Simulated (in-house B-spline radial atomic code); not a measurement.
# Rn⁴²⁺: ionisation energy by several methods

Aim: the ionisation energy of Rn⁴²⁺ by several methods, each as the difference of two self-consistent energies (Rn⁴²⁺ and the next ion, [Kr] 4d7).

The numbers are computed with in-house B-spline radial atomic code version 1 (non-relativistic, several functionals, spin-polarised, exact exchange averaged over the configuration; spherical all-electron atom at the radial basis limit), except any that are marked as measured or tabulated.

### 1 What is computed

```
element       : radon (Z = 86)
charge        : +42
electrons     : 44
configuration : [Kr] 4d8
nucleus       : point
```

The outer shells:

[Kr] 4d8
```
[Kr] core
4d [↑↓][↑↓][↑↓][↑ ][↑ ]
```

Where spins are not typed, each open shell is filled with up spins first.

### 2 TPSSh

Settings of the run:

```ini
Z = 86
electrons = 44.0
configuration = [Kr] 4d8
hamiltonian = nr
method = tpssh
spin_polarised = True
exact_exchange = averaged over the configuration
```

The run is started by

```bash
> python run_scf.py task.json out
```

The settings of every run stand in task.json; they run in order.

Results of the run (chosen fields of its result record, rounded):

```text
status: converged
scf [iteration, energy, orbital gradient]:
  - [1, -20765.5153551, 0.134]
  - [2, -20765.5195331, 0.00181]
  - [3, -20765.5195399, 0.000817]
  - [4, -20765.519541, 0.000375]
  - [5, -20765.5195412, 5.89e-05]
  - [6, -20765.5195412, 3.12e-06]
  - [7, -20765.5195412, 7.3e-08]
energy [hartree]: {"total": -20765.5195412, "kinetic": 20762.9390687, "nuclear": -46088.9681547, "coulomb": 4874.68587397, "exact_exchange": -31.0718560083, "xc": -283.104473173}
orbitals [hartree, bohr; first row names the columns]:
  - ["name", "occ", "eps", "<r>", "<r^2>", "<1/r>", "r_max", "density_at_nucleus", "spin_orbit_zeta"]
  - ["1s up", 1.0, -3279.3245, 0.017589, 0.0004133, 85.458, 0.011678, 199970.0, "-"]
  - ["1s down", 1.0, -3279.324, 0.017589, 0.0004133, 85.458, 0.011678, 199970.0, "-"]
  - ["2s up", 1.0, -616.90597, 0.073815, 0.0063822, 20.199, 0.063294, 22300.0, "-"]
  - ["2s down", 1.0, -616.79332, 0.073812, 0.0063819, 20.2, 0.063289, 22304.0, "-"]
  - ["2p up", 3.0, -597.41332, 0.062325, 0.0046991, 20.232, 0.049055, "-", 50.794]
  - ["2p down", 3.0, -597.32458, 0.06232, 0.0046984, 20.234, 0.04905, "-", 50.806]
  - ["3s up", 1.0, -201.26763, 0.18291, 0.038056, 7.9945, 0.17103, 5210.8, "-"]
  - ["3s down", 1.0, -201.22551, 0.18284, 0.038021, 7.9977, 0.17102, 5214.5, "-"]
  - ["3p up", 3.0, -192.13286, 0.17373, 0.034814, 7.9452, 0.16053, "-", 11.547]
  - ["3p down", 3.0, -192.08518, 0.17367, 0.034785, 7.947, 0.16053, "-", 11.55]
  - ["3d up", 5.0, -175.30746, 0.15101, 0.026481, 7.8638, 0.12564, "-", 1.8889]
  - ["3d down", 5.0, -175.21583, 0.15103, 0.026486, 7.8622, 0.1257, "-", 1.8876]
  - ["4s up", 1.0, -90.587476, 0.36613, 0.15034, 3.9123, 0.35934, 1645.1, "-"]
  - ["4s down", 1.0, -90.354575, 0.36642, 0.15055, 3.9069, 0.3594, 1639.5, "-"]
  - ["4p up", 3.0, -86.423587, 0.36267, 0.14848, 3.8553, 0.35464, "-", 3.5776]
  - ["4p down", 3.0, -86.176063, 0.36299, 0.14873, 3.85, 0.35472, "-", 3.565]
  - ["4d up", 5.0, -78.941283, 0.35136, 0.14089, 3.7469, 0.3382, "-", 0.56093]
  - ["4d down", 3.0, -78.715043, 0.35161, 0.14111, 3.745, 0.33829, "-", 0.5606]
sum_r [bohr^k]: {"-1": 535.9182, "1": 9.195999, "2": 2.911799}
density_at_nucleus [bohr^-3]: 458251.9
spin_density_at_nucleus [bohr^-3]: -2.6678
mass_velocity [hartree]: -4683.044
darwin [hartree]: 3296.502
radius_at_0.001 [bohr]: 0.9845
radius_enclosing_fraction [bohr]: {"0.5": 0.1678, "0.9": 0.4278, "0.99": 0.6063}
slater [hartree]:
  F0(4p up,4p up): 2.4699
  F2(4p up,4p up): 1.2932
  F0(4p up,4p down): 2.4689
  F2(4p up,4p down): 1.2929
  F0(4p up,4d up): 2.5055
  F2(4p up,4d up): 1.286
  G1(4p up,4d up): 1.5613
  G3(4p up,4d up): 1.0111
  F0(4p up,4d down): 2.5047
  F2(4p up,4d down): 1.2854
  F0(4p down,4p down): 2.4678
  F2(4p down,4p down): 1.2926
  F0(4p down,4d up): 2.5044
  F2(4p down,4d up): 1.2856
  F0(4p down,4d down): 2.5036
  F2(4p down,4d down): 1.2851
  G1(4p down,4d down): 1.5606
  G3(4p down,4d down): 1.0105
  F0(4d up,4d up): 2.5521
  F2(4d up,4d up): 1.3067
  F4(4d up,4d up): 0.89138
  F0(4d up,4d down): 2.5512
  F2(4d up,4d down): 1.3061
  F4(4d up,4d down): 0.89086
  F0(4d down,4d down): 2.5503
  F2(4d down,4d down): 1.3054
  F4(4d down,4d down): 0.89033
ionisation_energy [hartree]: 79.7498799
```

Wall time 0.78 s (1 thread, shared host).

The run also solves the next ion with the same method; the record keeps the difference, ionisation_energy. radius_at_0.001 is where the density falls to 0.001 electrons per bohr³. Meta-GGA runs start from a PBE run whose iterations are not counted.

Radial density 4πr²n(r) and radial functions P(r) = rR(r):

```
r (bohr)      4πr²n  4p down  4d down
 0.00121      6.847   0.0051   0.0000
 0.00175      13.05   0.0105   0.0001
 0.00252      23.71   0.0210   0.0003
 0.00364      40.83   0.0417   0.0009
 0.00525      64.53   0.0809   0.0027
 0.00757      90.66   0.1519   0.0075
  0.0109      108.8   0.2715   0.0204
  0.0158      109.4   0.4562   0.0541
  0.0227      102.9   0.6793   0.1323
  0.0328      120.2   0.8482   0.3009
  0.0473      154.3   0.7380   0.6015
  0.0683      147.5   0.1153   0.9987
  0.0985      132.7  -0.8436   1.2192
   0.142      142.8  -1.1804   0.7506
   0.205      80.97   0.0258  -0.5947
   0.296      63.99   1.7183  -1.8259
   0.427      46.17   1.7386  -1.6297
   0.616      5.717   0.6074  -0.5915
   0.889    0.06956   0.0631  -0.0705
    1.28  3.814e-05   0.0013  -0.0018
```

Clear maxima of the radial density (full grid of the record): 0.013, 0.057, 0.14, 0.35 bohr.

X-ray form factor of the spherical density:

```
sinθ/λ (1/Å)  f (electrons)
           0         44.000
         0.1         43.786
         0.2         43.155
         0.3         42.134
         0.4         40.769
         0.6         37.250
         0.8         33.138
           1         28.970
         1.4         21.938
         1.8         17.370
         2.5         12.977
           4          6.886
           6          4.069
```

### 3 HSE06

The settings differ from step 2 so:

```diff
@@ -4,3 +4,3 @@
 hamiltonian = nr
-method = tpssh
+method = hse06
 spin_polarised = True
```

From the record:

```text
status: converged
scf [iteration, energy, orbital gradient]:
  - [1, -20619.7149193, 10.3]
  - [2, -20758.4611728, 1.79]
  - [3, -20764.2364307, 0.708]
  - [4, -20765.1475263, 0.279]
  - [5, -20765.3067703, 0.0584]
  - [6, -20765.3146049, 0.000368]
  - [7, -20765.3146053, 9.98e-06]
  - [8, -20765.3146053, 3.07e-07]
energy [hartree]: {"total": -20765.3146053, "kinetic": 20762.7367526, "nuclear": -46089.0393134, "coulomb": 4874.7017894, "exact_exchange": -77.0218112992, "xc": -236.692022626}
orbitals [hartree, bohr; first row names the columns]:
  - ["name", "occ", "eps", "<r>"]
  - ["1s up", 1.0, -3281.2095, 0.017592]
  - ["1s down", 1.0, -3281.2068, 0.017592]
  - ["2s up", 1.0, -618.19291, 0.073819]
  - ["2s down", 1.0, -618.06071, 0.073817]
  - ["2p up", 3.0, -598.66812, 0.062329]
  - ["2p down", 3.0, -598.5559, 0.062324]
  - ["3s up", 1.0, -201.86461, 0.18292]
  - ["3s down", 1.0, -201.79943, 0.18283]
  - ["3p up", 3.0, -192.69275, 0.17371]
  - ["3p down", 3.0, -192.62832, 0.17363]
  - ["3d up", 5.0, -175.79743, 0.15095]
  - ["3d down", 5.0, -175.68974, 0.151]
  - ["4s up", 1.0, -90.843192, 0.36615]
  - ["4s down", 1.0, -90.577735, 0.36645]
  - ["4p up", 3.0, -86.660005, 0.36267]
  - ["4p down", 3.0, -86.364143, 0.36302]
  - ["4d up", 5.0, -79.114316, 0.35139]
  - ["4d down", 3.0, -78.882119, 0.35159]
sum_r [bohr^k]: {"-1": 535.9191, "1": 9.195674, "2": 2.911774}
ionisation_energy [hartree]: 79.7524034
```

Run time: 0.79 s. Hardware: 1 thread, shared host.

### 4 B97-1

The settings differ from step 3 so:

```diff
@@ -4,3 +4,3 @@
 hamiltonian = nr
-method = hse06
+method = b97_1
 spin_polarised = True
```

From the record:

```text
status: converged
scf [iteration, energy, orbital gradient]:
  - [1, -20620.0740402, 10.2]
  - [2, -20758.6718489, 1.83]
  - [3, -20764.6547289, 0.721]
  - [4, -20765.59191, 0.283]
  - [5, -20765.7537007, 0.0604]
  - [6, -20765.7619654, 0.000356]
  - [7, -20765.7619657, 8.61e-06]
  - [8, -20765.7619657, 2.59e-07]
energy [hartree]: {"total": -20765.7619657, "kinetic": 20762.6001093, "nuclear": -46089.2337882, "coulomb": 4875.08996523, "exact_exchange": -65.2518265205, "xc": -248.966425601}
orbitals [hartree, bohr; first row names the columns]:
  - ["name", "occ", "eps", "<r>"]
  - ["1s up", 1.0, -3280.1495, 0.017593]
  - ["1s down", 1.0, -3280.1457, 0.017593]
  - ["2s up", 1.0, -617.81999, 0.073824]
  - ["2s down", 1.0, -617.69532, 0.073822]
  - ["2p up", 3.0, -598.35812, 0.062328]
  - ["2p down", 3.0, -598.25185, 0.062324]
  - ["3s up", 1.0, -201.70585, 0.18298]
  - ["3s down", 1.0, -201.62935, 0.18289]
  - ["3p up", 3.0, -192.55986, 0.17376]
  - ["3p down", 3.0, -192.48633, 0.17368]
  - ["3d up", 5.0, -175.70053, 0.15097]
  - ["3d down", 5.0, -175.59339, 0.15101]
  - ["4s up", 1.0, -90.734858, 0.36619]
  - ["4s down", 1.0, -90.49786, 0.36647]
  - ["4p up", 3.0, -86.575082, 0.36263]
  - ["4p down", 3.0, -86.311149, 0.36297]
  - ["4d up", 5.0, -79.07684, 0.3512]
  - ["4d down", 3.0, -78.862064, 0.35144]
sum_r [bohr^k]: {"-1": 535.9213, "1": 9.194647, "2": 2.91101}
ionisation_energy [hartree]: 79.7685772
```

It took 0.39 s on 1 thread, shared host.

### 5 All methods side by side

| method | rung | total energy (hartree) | ΔSCF (eV) | −ε highest (eV) | ΔSCF less tabulated (eV) |
| --- | --- | --- | --- | --- | --- |
| TPSSh | global hybrid | -20765.5195 | 2170.10 | 2141.95 (4d down) | +12.10 |
| B97-1 | global hybrid | -20765.7620 | 2170.61 | 2145.95 (4d down) | +12.61 |
| HSE06 | range-separated hybrid | -20765.3146 | 2170.17 | 2146.49 (4d down) | +12.17 |

**Reading.** Tables give 2158 ± 4 eV (tabulated theoretical; NIST Atomic Spectra Database) for the ionisation energy. TPSSh misses by +12.10 eV, the least, and B97-1 by +12.61 eV (0.58 %), the most. All methods miss on the same side by much the same amount, which points to something that they share. These runs lack relativity altogether, which can outweigh the gaps between the methods, so the nearest may be so by luck. These runs leave out relativity, which matters at this nuclear charge. Open shells are averaged (over orientations, and over spins where the run is restricted), while tables refer to the lowest levels.

Cost against accuracy (CPU time on one thread of a shared host; * marks runs that also wrote radial tables):

| method | CPU time | miss (eV) |
| --- | --- | --- |
| B97-1 | 0.39 s | +12.61 |
| TPSSh* | 0.77 s | +12.10 |
| HSE06 | 0.78 s | +12.17 |
